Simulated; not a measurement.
# YTl: which structure is lowest

2 trial structures of YTl are relaxed, then compared.


Method: DFT PBE, scalar-relativistic, plane waves, PAW.

1 further run of the same task is left out (it didn't finish).

### Step 1. The system as given

Symmetry: Fd-3m, No. 227, cubic system. The conventional cell has a = 7.595 Å, b = 7.595 Å, c = 7.595 Å, α = 90.00°, β = 90.00°, γ = 90.00°. Around Y (site symmetry -43m) lie 4 Y at 3.29 Å and 4 Tl at 3.29 Å. Around Tl (site symmetry -43m) lie 4 Y at 3.29 Å and 4 Tl at 3.29 Å.

As a file:

```xyz
4
Lattice="0.0000 3.7977 3.7977 3.7977 0.0000 3.7977 3.7977 3.7977 0.0000" Properties=species:S:1:pos:R:3 pbc="T T T"
Y     3.7977    3.7977    3.7977
Y     5.6966    5.6966    5.6966
Tl    0.0000    0.0000    0.0000
Tl    1.8989    1.8989    1.8989
```

This is candidate A: NaTl (B32) type (Fd-3m, No. 227).

### Step 2. Quick check of gap, pressure and forces (candidate A)

input.yaml reads:

```yaml
crystal:
  lattice:
    - [0.0, 3.7977399543, 3.7977399543]
    - [3.7977399543, 0.0, 3.7977399543]
    - [3.7977399543, 3.7977399543, 0.0]
  atoms:
    - { symbol: "Y", position: [0.5, 0.5, 0.5] }
    - { symbol: "Y", position: [0.75, 0.75, 0.75] }
    - { symbol: Tl, position: [0.0, 0.0, 0.0] }
    - { symbol: Tl, position: [0.25, 0.25, 0.25] }
basis:
  ecutwfc: 420
kpoints:
  mp_grid: { grid: [4, 4, 4] }
hamiltonian:
  xc: pbe
scf:
  occupations: { method: gaussian, width: 0.1 }
  lower_state_search: "off"
output:
  forces: true
  stress: true
  eigenvalues: true
```

Launch:

```
dft run input.yaml --threads 1 --pin off --max-ram 2560MiB --backend cpu --events-out ev --progress --plain --runs-dir out
```

The program printed, shortened:

```text
Warning: RAYON_NUM_THREADS=1 ignored (pool sized by the plan → 1); use --threads N
[...]
Pseudopotentials: kind: paw
Pseudopotential: Y, paw, valence charge 11, recommended cutoff 420 eV (normal), Y.paw
Pseudopotential: Tl, paw, valence charge 13, recommended cutoff 420 eV (normal), Tl.paw
Functional definition: PBE
[...]
Crystal: 4 atoms, lattice volume = 109.548 Å³
Basis set: ecut = 420 eV, 2109 PW (Γ), exchange–correlation on 72×72×72 points (8 copies of the dense FFT grid, shifted against one another)
Bands: 29, of which v1, the nominal top of the filled ones, is band 24 counted from 1 (23 counted from 0)
Symmetry: 48 space group operations
Space group: Fd-3m (ITA 227), of the structure as read, at distance tolerance 4.8e-5 Å
[...]
SCF converged after 6 iterations
Free energy (F): -30585.005801 eV
[...]
E sigma→0 (E₀):  -30584.985906 eV
Entropy (-TS):   -0.039791 eV (-9.948 meV/atom)
Fermi energy:    11.753697 eV
[...]
--- Forces (eV/Å), atoms counted from 1 ---
  atom   1  Y      0.00000000    -0.00000000     0.00000000
  atom   2  Y      0.00000000    -0.00000000    -0.00000000
  atom   3  Tl     0.00000000    -0.00000000     0.00000000
  atom   4  Tl     0.00000000     0.00000000    -0.00000000
[...]
--- Stress (GPa, compression-positive) ---
        3.024013      -0.000000      -0.000000
       -0.000000       3.024013       0.000000
        0.000000       0.000000       3.024013
  P = ⅓ Tr σ = 3.0240 GPa (30.240 kbar)
--- Band table (eV; the first three rows and the last of 8) ---
[...]
```

It took 1.8 s on 1 thread of Arm Neoverse V1, shared host; peak memory 0.34 GiB.

From the probe: pressure 3.0 GPa, largest force 0.00 eV/Å, gap on this mesh none (metal). By this gap the next run takes a mesh of 10×10×10.

### Step 3. The relaxation (candidate A)

Edit input.yaml of step 2 so:

```diff
@@ -13,3 +13,3 @@
 kpoints:
-  mp_grid: { grid: [4, 4, 4] }
+  mp_grid: { grid: [10, 10, 10] }
 hamiltonian:
@@ -18,3 +18,2 @@
   occupations: { method: gaussian, width: 0.1 }
-  lower_state_search: "off"
 output:
@@ -23 +22,6 @@
   eigenvalues: true
+relax:
+  adjacent_minimum: "off"
+  f_tol: 0.01
+  max_steps: 80
+  cell: { stress_tol: 0.05 }
```

Launch:

```
dft run input.yaml --threads 1 --pin off --max-ram 2560MiB --backend cpu --events-out ev --progress --plain --runs-dir out
```

The program printed:

```text
Warning: RAYON_NUM_THREADS=1 ignored (pool sized by the plan → 1); use --threads N
Engine: dft, aarch64-unknown-linux-gnu
[... 4 set-up lines as earlier in the session ...]
  parameter kappa = 0.804
  parameter beta = 0.06672455060314922
  exchange = pbe_x(kappa = kappa, mu = beta*pi^2/3)
  correlation = pbe_c(beta = beta)
Crystal: 4 atoms, lattice volume = 109.548 Å³
Basis set: ecut = 420 eV, 2109 PW (Γ), exchange–correlation on 72×72×72 points (8 copies of the dense FFT grid, shifted against one another)
Bands: 29, of which v1, the nominal top of the filled ones, is band 24 counted from 1 (23 counted from 0)
[... 2 set-up lines as earlier in the session ...]
k-points: 47 of 1000
Non-local potential: Y, projectors of the file, l = 0: 3, l = 1: 2, l = 2: 2, l = 3: 1
Non-local potential: Tl, projectors of the file, l = 0: 2, l = 1: 2, l = 2: 2, l = 3: 1
PAW form: soft (Blöchl's): semilocal exchange-correlation on the pseudo side does not see the compensation charge
PAW one-centre angular grid: Y, 590 points (default); XC on 64 Gauss nodes
PAW one-centre angular grid: Tl, 590 points (default); XC on 64 Gauss nodes
Initial density: superposition of atomic densities (neutral atoms: chi_scale 0, normalization atom), corrected by the library's trained network
Initial wavefunctions: pseudopotential atomic-orbital guess
Functional: x = pbe(κ = 0.804, μ = 0.2195149727645171), c = pbe(β = 0.06672455060314922)
SCF iter   1: F=—  HF=-30585.036307 eV  |F-HF|=—  |Δ(HF+E_count)|=         —  Δρ=1.68e-3  dr2=7.47e-3  ethr=1.77e-3  ⟨swp⟩=5.7  Hψ=5652  notcnv=0
preconditioner: auto → Kerker (q_TF=auto, 2.378 Å⁻¹)  [metal: Δε(μ)=0.007 eV  Ē_g=13.358 eV  σ=0.100 eV  W_gap=0.04  n_scr=26 (ndim 8)  ℏωp=23.5 eV  f_vac=0.000  D(μ)=7.96/eV (n_scr^D=88)]
SCF iter   2: F=—  HF=-30585.035997 eV  |F-HF|=—  |Δ(HF+E_count)|=   3.10e-4  Δρ=9.85e-4  dr2=2.53e-3  ethr=1.56e-5  ⟨swp⟩=2.1  Hψ=2268  notcnv=0
SCF iter   3: F=—  HF=-30585.035518 eV  |F-HF|=—  |Δ(HF+E_count)|=   4.79e-4  Δρ=1.61e-4  dr2=2.66e-5  ethr=5.28e-6  ⟨swp⟩=2.0  Hψ=1659  notcnv=0
SCF iter   4: F=—  HF=-30585.035520 eV  |F-HF|=—  |Δ(HF+E_count)|=   1.94e-6  Δρ=5.00e-5  dr2=2.56e-6  ethr=5.54e-8  ⟨swp⟩=2.5  Hψ=2481  notcnv=0
iter 5 did not close the SCF: its close was put off for the readings that it lacked (scf_convergence_deferred on its scf_iter line)
SCF iter   5: F=-30585.035520 eV  HF=-30585.035520 eV  |F-HF|=3.21e-8  |Δ(HF+E_count)|=   6.27e-7  Δρ=9.58e-6  dr2=8.58e-8  ethr=5.33e-9  ⟨swp⟩=2.2  Hψ=2156  notcnv=0
SCF iter   6: F=-30585.035520 eV  HF=-30585.035520 eV  |F-HF|=5.89e-10  |Δ(HF+E_count)|=   3.95e-8  Δρ=1.93e-6  dr2=5.46e-9  ethr=1.79e-10  ⟨swp⟩=1.9  Hψ=4288  notcnv=0
SCF 1 converged in 6 iterations: F = -30585.035520 eV  dr2 = 5.46e-9
relax step   1: F+E_penalty+E_count = -30585.03552024 eV  Δ(F+E_penalty+E_count) = +0.000e0 eV  max|allowed force component| = 2.139e-17 eV/Å  Δτ_max = 0.0000 Å  P = +3.561 GPa  Ω = 109.548 Å³  (6 SCF iters, dr2 threshold 1.00e-7 eV, accepted)
Crystal: 4 atoms, lattice volume = 119.710 Å³
Basis set: ecut = 420 eV, 2277 PW (Γ), exchange–correlation on 72×72×72 points (8 copies of the dense FFT grid, shifted against one another)
Initial density: handed on by an earlier stage of this run
Initial wavefunctions: those handed on with the density
iter 1 solved again at ethr=3.12e-4 eV; its pass at ethr=3.10e-3 eV (dr2=1.50e-1 eV) is discarded
SCF iter   1: F=—  HF=-30585.169867 eV  |F-HF|=—  |Δ(HF+E_count)|=         —  Δρ=5.84e-3  dr2=1.51e-1  ethr=3.12e-4  ⟨swp⟩=1.0  Hψ=6972  notcnv=0
preconditioner: auto → Kerker (q_TF=auto, 2.343 Å⁻¹)  [metal: Δε(μ)=0.022 eV  Ē_g=9.309 eV  σ=0.100 eV  W_gap=0.12  n_scr=26 (ndim 8)  ℏωp=19.2 eV  f_vac=0.000  D(μ)=7.26/eV (n_scr^D=64)]
SCF iter   2: F=—  HF=-30585.140906 eV  |F-HF|=—  |Δ(HF+E_count)|=   2.90e-2  Δρ=3.06e-3  dr2=3.77e-2  ethr=3.12e-4  ⟨swp⟩=2.0  Hψ=1477  notcnv=0
SCF iter   3: F=—  HF=-30585.132017 eV  |F-HF|=—  |Δ(HF+E_count)|=   8.89e-3  Δρ=5.86e-4  dr2=4.84e-4  ethr=7.86e-5  ⟨swp⟩=2.0  Hψ=1643  notcnv=0
SCF iter   4: F=—  HF=-30585.131979 eV  |F-HF|=—  |Δ(HF+E_count)|=   3.79e-5  Δρ=1.80e-4  dr2=3.73e-5  ethr=1.01e-6  ⟨swp⟩=2.8  Hψ=2417  notcnv=0
SCF iter   5: F=—  HF=-30585.131977 eV  |F-HF|=—  |Δ(HF+E_count)|=   1.93e-6  Δρ=3.71e-5  dr2=1.81e-6  ethr=7.78e-8  ⟨swp⟩=2.6  Hψ=2374  notcnv=0
SCF iter   6: F=-30585.131977 eV  HF=-30585.131977 eV  |F-HF|=2.26e-8  |Δ(HF+E_count)|=   5.25e-7  Δρ=8.22e-6  dr2=1.01e-7  ethr=8.33e-10  ⟨swp⟩=5.9  Hψ=5255  notcnv=0
SCF 2 converged in 6 iterations: F = -30585.131977 eV  dr2 = 1.01e-7
relax step   2: F+E_penalty+E_count = -30585.13197732 eV  Δ(F+E_penalty+E_count) = -9.646e-2 eV  max|allowed force component| = 1.564e-16 eV/Å  Δτ_max = 0.0000 Å  P = -0.141 GPa  Ω = 119.710 Å³  energy of the carried Pulay correction = -1.675e-3 eV  (6 SCF iters, dr2 threshold 4.00e-7 eV, accepted)
Crystal: 4 atoms, lattice volume = 119.289 Å³
iter 1 solved again at ethr=4.06e-7 eV; its pass at ethr=3.10e-3 eV (dr2=1.95e-4 eV) is discarded
SCF iter   1: F=—  HF=-30585.132314 eV  |F-HF|=—  |Δ(HF+E_count)|=         —  Δρ=2.24e-4  dr2=2.17e-4  ethr=4.06e-7  ⟨swp⟩=3.0  Hψ=6921  notcnv=0
preconditioner: auto → Kerker (q_TF=auto, 2.344 Å⁻¹)  [metal: Δε(μ)=0.008 eV  Ē_g=9.045 eV  σ=0.100 eV  W_gap=0.05  n_scr=26 (ndim 8)  ℏωp=19.2 eV  f_vac=0.000  D(μ)=8.30/eV (n_scr^D=88)]
SCF iter   2: F=—  HF=-30585.132273 eV  |F-HF|=—  |Δ(HF+E_count)|=   4.11e-5  Δρ=1.14e-4  dr2=4.95e-5  ethr=4.06e-7  ⟨swp⟩=2.0  Hψ=1535  notcnv=0
SCF iter   3: F=—  HF=-30585.132255 eV  |F-HF|=—  |Δ(HF+E_count)|=   1.81e-5  Δρ=2.38e-5  dr2=1.03e-6  ethr=1.03e-7  ⟨swp⟩=2.0  Hψ=1641  notcnv=0
SCF iter   4: F=—  HF=-30585.132255 eV  |F-HF|=—  |Δ(HF+E_count)|=   1.95e-7  Δρ=7.35e-6  dr2=6.66e-8  ethr=2.15e-9  ⟨swp⟩=2.3  Hψ=1870  notcnv=0
SCF iter   5: F=-30585.132255 eV  HF=-30585.132255 eV  |F-HF|=4.66e-10  |Δ(HF+E_count)|=   9.75e-9  Δρ=1.46e-6  dr2=2.79e-9  ethr=1.03e-10  ⟨swp⟩=4.1  Hψ=4127  notcnv=0
SCF 3 converged in 5 iterations: F = -30585.132255 eV  dr2 = 2.79e-9
relax step   3: F+E_penalty+E_count = -30585.13225494 eV  Δ(F+E_penalty+E_count) = -2.776e-4 eV  max|allowed force component| = 1.833e-16 eV/Å  Δτ_max = 0.0000 Å  P = -0.021 GPa  Ω = 119.289 Å³  energy of the carried Pulay correction = -1.611e-3 eV  (5 SCF iters, dr2 threshold 4.96e-8 eV, accepted)
Basis set: ecut = 420 eV, 2277 PW (Γ), exchange–correlation on 80×80×80 points (8 copies of the dense FFT grid, shifted against one another)
Initial wavefunctions: pseudopotential atomic-orbital guess (no wavefunctions were taken with the density)
iter 1 solved again at ethr=9.47e-9 eV; its pass at ethr=3.10e-3 eV (dr2=4.55e-6 eV) is discarded
SCF iter   1: F=—  HF=-30585.133701 eV  |F-HF|=—  |Δ(HF+E_count)|=         —  Δρ=1.07e-4  dr2=2.55e-6  ethr=9.47e-9  ⟨swp⟩=3.8  Hψ=9760  notcnv=0
preconditioner: auto → Kerker (q_TF=auto, 2.344 Å⁻¹)  [metal: Δε(μ)=0.007 eV  Ē_g=9.055 eV  σ=0.100 eV  W_gap=0.04  n_scr=26 (ndim 8)  ℏωp=19.2 eV  f_vac=0.000  D(μ)=8.27/eV (n_scr^D=88)]
SCF iter   2: F=—  HF=-30585.133707 eV  |F-HF|=—  |Δ(HF+E_count)|=   5.80e-6  Δρ=5.43e-5  dr2=5.27e-7  ethr=5.30e-9  ⟨swp⟩=2.0  Hψ=1833  notcnv=0
SCF iter   3: F=—  HF=-30585.133710 eV  |F-HF|=—  |Δ(HF+E_count)|=   2.72e-6  Δρ=1.01e-5  dr2=2.83e-8  ethr=1.10e-9  ⟨swp⟩=2.0  Hψ=2031  notcnv=0
SCF iter   4: F=—  HF=-30585.133710 eV  |F-HF|=—  |Δ(HF+E_count)|=   7.65e-8  Δρ=6.60e-7  dr2=4.01e-10  ethr=5.89e-11  ⟨swp⟩=2.8  Hψ=2195  notcnv=0
SCF iter   5: F=-30585.133710 eV  HF=-30585.133710 eV  |F-HF|=0.00e0  |Δ(HF+E_count)|=  4.37e-11  Δρ=1.14e-7  dr2=1.16e-11  ethr=1.00e-12  ⟨swp⟩=4.4  Hψ=4771  notcnv=0
SCF 4 converged in 5 iterations: F = -30585.133710 eV  dr2 = 1.16e-11
relax step   4: F+E_penalty+E_count = -30585.13370992 eV  Δ(F+E_penalty+E_count) = -1.455e-3 eV  max|allowed force component| = 1.816e-16 eV/Å  Δτ_max = 0.0000 Å  P = -0.028 GPa  Ω = 119.289 Å³  stress off target by 2.83e-2 GPa  SCF on the basis re-selected at this cell (its energy is not comparable with the rows above)  (5 SCF iters)
basis re-selected at this cell: Δ(F+E_penalty+E_count) = -1.455e-3 eV, ΔP = -0.007 GPa vs the last step (what re-selecting the basis moved, of the pressure what is left beyond the Pulay correction that the steps carried, after the strain that the cell walked since its last selection, with what the two solves' SCF thresholds leave and, on support functions, any second-order correction that the steps lacked; it is no measure of the basis error at this ecutwfc). The dense FFT grid was sized anew with the basis: this SCF ran on 40×40×40 points, the steps before it on 36×36×36, so part of this shift can come from that change (see relax.cell in the input reference). This SCF's stress stands 2.83e-2 GPa from its target on what of the cell is left free (relax.cell.stress_tol is 5.00e-2 GPa) and its largest allowed force component is 1.82e-16 eV/Å (relax.f_tol is 1.00e-2 eV/Å): within both
SCF converged after 5 iterations
Free energy (F): -30585.133710 eV
Harris-Foulkes:  -30585.133710 eV  (|F-HF|=0.00e0)
Internal energy: -30585.092378 eV  (E = F + TS)
E sigma→0 (E₀):  -30585.113044 eV
Entropy (-TS):   -0.041332 eV (-10.333 meV/atom)
Fermi energy:    10.518309 eV
--- Per-component energies (eV) ---
  E_band       = -212.739184
  E_kinetic    = 1278.168909
  E_local      = -2979.116550  (includes V_loc(G=0)·N_el)
  E_nonlocal   = 734.019155
  E_hartree    = 1045.732200
  E_xc         = -806.234582
  E_vxc        = -680.493550  (∫ρ·V_xc dr)
  E_paw        = -25982.024953  (= ΣΔE_a)
  E_vpaw       = -656.781674  (= ΣTr[D̂ρ^β])
  E_aug_tail   = 0.000074  (compensation charges beyond the density's cutoff)
  E_ewald      = -3875.636632
  E_smearing   = -0.041332  (= −TS)
  E_closure    = 0.000000  (closes the sum)
  Σ components = -30585.133710   (vs F -30585.133710, Δ=0.00e0)
--- Forces (eV/Å), atoms counted from 1 ---
  atom   1  Y      0.00000000     0.00000000     0.00000000
  atom   2  Y     -0.00000000    -0.00000000    -0.00000000
  atom   3  Tl     0.00000000     0.00000000     0.00000000
  atom   4  Tl    -0.00000000    -0.00000000    -0.00000000
  max |Σ_I F_I| component: 3.47e-17 eV/Å
--- Stress (GPa, compression-positive) ---
       -0.028307      -0.000000       0.000000
       -0.000000      -0.028307       0.000000
        0.000000       0.000000      -0.028307
  P = ⅓ Tr σ = -0.0283 GPa (-0.283 kbar)
--- Band table (eV; the first three rows and the last of 47) ---
  k-point 0: bands = ["-32.9210", "-32.8348", "-13.0098", "-13.0098", "-13.0098", "-12.7570", "-12.7570", "-12.7570", "-0.9556", "-0.9556", "-0.9556", "-0.9540", "-0.9540", "-0.6821", "-0.6821", "-0.6821", "-0.6258", "-0.6258", "1.8919", "7.1983", "9.4674", "9.4674", "9.4674", "10.3634", "10.3634", "10.3634", "10.4531", "10.4531", "11.6465"]
  k-point 1: bands = ["-32.9194", "-32.8364", "-13.0128", "-13.0128", "-13.0094", "-12.7581", "-12.7540", "-12.7540", "-0.9701", "-0.9701", "-0.9579", "-0.9359", "-0.9359", "-0.6863", "-0.6863", "-0.6840", "-0.6231", "-0.6231", "1.9707", "6.9325", "9.3246", "9.3246", "9.5076", "10.1593", "10.3944", "10.3944", "10.5991", "10.5991", "12.0994"]
  k-point 2: bands = ["-32.9150", "-32.8408", "-13.0203", "-13.0203", "-13.0088", "-12.7606", "-12.7464", "-12.7464", "-0.9814", "-0.9814", "-0.9630", "-0.9153", "-0.9153", "-0.6936", "-0.6936", "-0.6898", "-0.6189", "-0.6189", "2.2002", "6.3426", "9.0346", "9.0605", "9.0605", "10.4569", "10.4569", "10.6444", "10.8924", "10.8924", "12.5590"]
  k-point 46: bands = ["-32.8779", "-32.8779", "-13.0678", "-13.0678", "-12.8860", "-12.8860", "-12.7003", "-12.7003", "-1.0298", "-1.0298", "-0.8860", "-0.8860", "-0.7977", "-0.7977", "-0.7490", "-0.7490", "-0.5837", "-0.5837", "4.0269", "4.0269", "7.9417", "7.9417", "10.1571", "10.1571", "10.9231", "10.9231", "11.6285", "11.6285", "12.3203"]
--- Relaxed structure (3 steps of the walk, 3 accepted, 1 SCFs on fresh bases) ---
  F+E_penalty+E_count = -30585.13370992 eV   max|allowed force component| = 1.816e-16 eV/Å   (the final SCF, on the basis selected at the relaxed cell)
  cell:  # Å, volume = 119.2892 Å³
    - [4.044451551110874e-34, 3.9071222221415915, 3.9071222221415915]
    - [3.9071222221415915, 5.381986709745966e-34, 3.9071222221415915]
    - [3.9071222221415915, 3.9071222221415915, 5.73229353700754e-35]
  atoms:
    - { symbol: Y, position: [0.5, 0.5, 0.5] }
    - { symbol: Y, position: [0.75, 0.75, 0.75] }
    - { symbol: Tl, position: [1.4315724099769847e-34, -3.301596886478285e-34, -2.0601964571624506e-35] }
    - { symbol: Tl, position: [0.25, 0.25, 0.25] }
```

It took 33 s on 1 thread of Arm Neoverse V1, shared host; peak memory 0.45 GiB.

The steps of the relaxation:

```
step  E - E(step 1) (eV/cell)  largest force component (eV/Å)  pressure (GPa)  volume (Å³)
   1                   0.0000                          0.0000            3.56       109.55
   2                  -0.0965                          0.0000           -0.14       119.71
   3                  -0.0967                          0.0000           -0.02       119.29
   4                  -0.0982                          0.0000           -0.03       119.29
```

Step 1 is the start. Step 4 repeats the geometry before it on a plane-wave basis chosen anew for that cell, so its energy need not be comparable with the rows above.

Lengths and angles in the start's conventional setting:

|  | before | after | change |
| --- | --- | --- | --- |
| a (Å) | 7.595 | 7.814 | +2.9 % |
| b (Å) | 7.595 | 7.814 | +2.9 % |
| c (Å) | 7.595 | 7.814 | +2.9 % |
| volume (Å³/atom) | 27.39 | 29.82 | +8.9 % |
| shortest distance (Å) | 3.289 | 3.384 | +2.9 % |
| space group (0.01 Å) | Fd-3m | Fd-3m | same |

The run keeps the 48 symmetry operations of the start, so it could not have lowered the symmetry.

### Step 4. Second relaxation (candidate A)

Edit input.yaml of step 3 so:

```diff
@@ -2,5 +2,5 @@
   lattice:
-    - [0.0, 3.7977399543, 3.7977399543]
-    - [3.7977399543, 0.0, 3.7977399543]
-    - [3.7977399543, 3.7977399543, 0.0]
+    - [0.0, 3.9071222221, 3.9071222221]
+    - [3.9071222221, 0.0, 3.9071222221]
+    - [3.9071222221, 3.9071222221, 0.0]
   atoms:
```

Launch:

```
dft run input.yaml --threads 1 --pin off --max-ram 2560MiB --backend cpu --events-out ev --progress --plain --runs-dir out
```

The program printed, shortened:

```text
Warning: RAYON_NUM_THREADS=1 ignored (pool sized by the plan → 1); use --threads N
[...]
[... 4 set-up lines as earlier in the session ...]
[...]
Crystal: 4 atoms, lattice volume = 119.289 Å³
[...]
--- Relaxed structure (1 steps of the walk, 1 accepted, 1 SCFs on fresh bases) ---
  F+E_penalty+E_count = -30585.13370992 eV   max|allowed force component| = 2.400e-17 eV/Å   (the final SCF, on the basis selected at the relaxed cell)
  cell:  # Å, volume = 119.2892 Å³
    - [0.0, 3.9071222221, 3.9071222221]
    - [3.9071222221, 0.0, 3.9071222221]
    - [3.9071222221, 3.9071222221, 0.0]
  atoms:
    - { symbol: Y, position: [0.5, 0.5, 0.5] }
    - { symbol: Y, position: [0.75, 0.75, 0.75] }
    - { symbol: Tl, position: [0.0, 0.0, 0.0] }
    - { symbol: Tl, position: [0.25, 0.25, 0.25] }
```

It took 18 s on 1 thread of Arm Neoverse V1, shared host; peak memory 0.45 GiB.

The steps of the relaxation:

| step | E - E(step 1) (eV/cell) | largest force component (eV/Å) | pressure (GPa) | volume (Å³) |
| --- | --- | --- | --- | --- |
| 1 | 0.0000 | 0.0000 | -0.03 | 119.29 |
| 2 | 0.0000 | 0.0000 | -0.03 | 119.29 |

Step 1 is the start. Step 2 repeats the geometry before it on a plane-wave basis chosen anew for that cell, so its energy need not be comparable with the rows above.

Lengths and angles in the start's conventional setting:

|  | before | after | change |
| --- | --- | --- | --- |
| a (Å) | 7.814 | 7.814 | 0.0 % |
| b (Å) | 7.814 | 7.814 | 0.0 % |
| c (Å) | 7.814 | 7.814 | 0.0 % |
| volume (Å³/atom) | 29.82 | 29.82 | 0.0 % |
| shortest distance (Å) | 3.384 | 3.384 | 0.0 % |
| space group (0.01 Å) | Fd-3m | Fd-3m | same |

The run keeps the 48 symmetry operations of the start, so it could not have lowered the symmetry.

### Step 5. Reference for the rattle test (candidate A)

input.yaml reads:

```yaml
crystal:
  lattice:
    - [0.0, -3.9071222221, -3.9071222221]
    - [-3.9071222221, 0.0, -3.9071222221]
    - [3.9071222221, 3.9071222221, -7.8142444442]
  atoms:
    - { symbol: "Y", position: [0.25, 0.25, 0.25] }
    - { symbol: "Y", position: [0.75, 0.75, 0.75] }
    - { symbol: "Y", position: [0.875, 0.875, 0.375] }
    - { symbol: "Y", position: [0.375, 0.375, 0.875] }
    - { symbol: Tl, position: [0.0, 0.0, 0.0] }
    - { symbol: Tl, position: [0.5, 0.5, 0.5] }
    - { symbol: Tl, position: [0.625, 0.625, 0.125] }
    - { symbol: Tl, position: [0.125, 0.125, 0.625] }
basis:
  ecutwfc: 420
kpoints:
  mp_grid: { grid: [6, 6, 6] }
hamiltonian:
  xc: pbe
scf:
  occupations: { method: gaussian, width: 0.1 }
output:
  forces: true
  stress: true
  eigenvalues: true
```

Launch:

```
dft run input.yaml --threads 1 --pin off --max-ram 2560MiB --backend cpu --events-out ev --progress --plain --runs-dir out
```

The program printed, shortened:

```text
Warning: RAYON_NUM_THREADS=1 ignored (pool sized by the plan → 1); use --threads N
[...]
[... 4 set-up lines as earlier in the session ...]
[...]
Crystal: 8 atoms, lattice volume = 238.578 Å³
[...]
  atom   5  Tl    -0.00341764    -0.00341764     0.00341764
  atom   6  Tl    -0.00341764    -0.00341764     0.00341764
  atom   7  Tl     0.00341764     0.00341764    -0.00341764
  atom   8  Tl     0.00341764     0.00341764    -0.00341764
[...]
--- Stress (GPa, compression-positive) ---
        0.039681      -0.155115       0.155115
       -0.155115       0.039681       0.155115
        0.155115       0.155115       0.039681
  P = ⅓ Tr σ = 0.0397 GPa (0.397 kbar)
--- Band table (eV; the first three rows and the last of 32) ---
[...]
```

Run time: 23 s. Hardware: 1 thread of Arm Neoverse V1, shared host; peak memory 0.63 GiB.

The cell is 2 times the relaxed one, so that distortions of longer period can show.

[end of part 1 of 3]
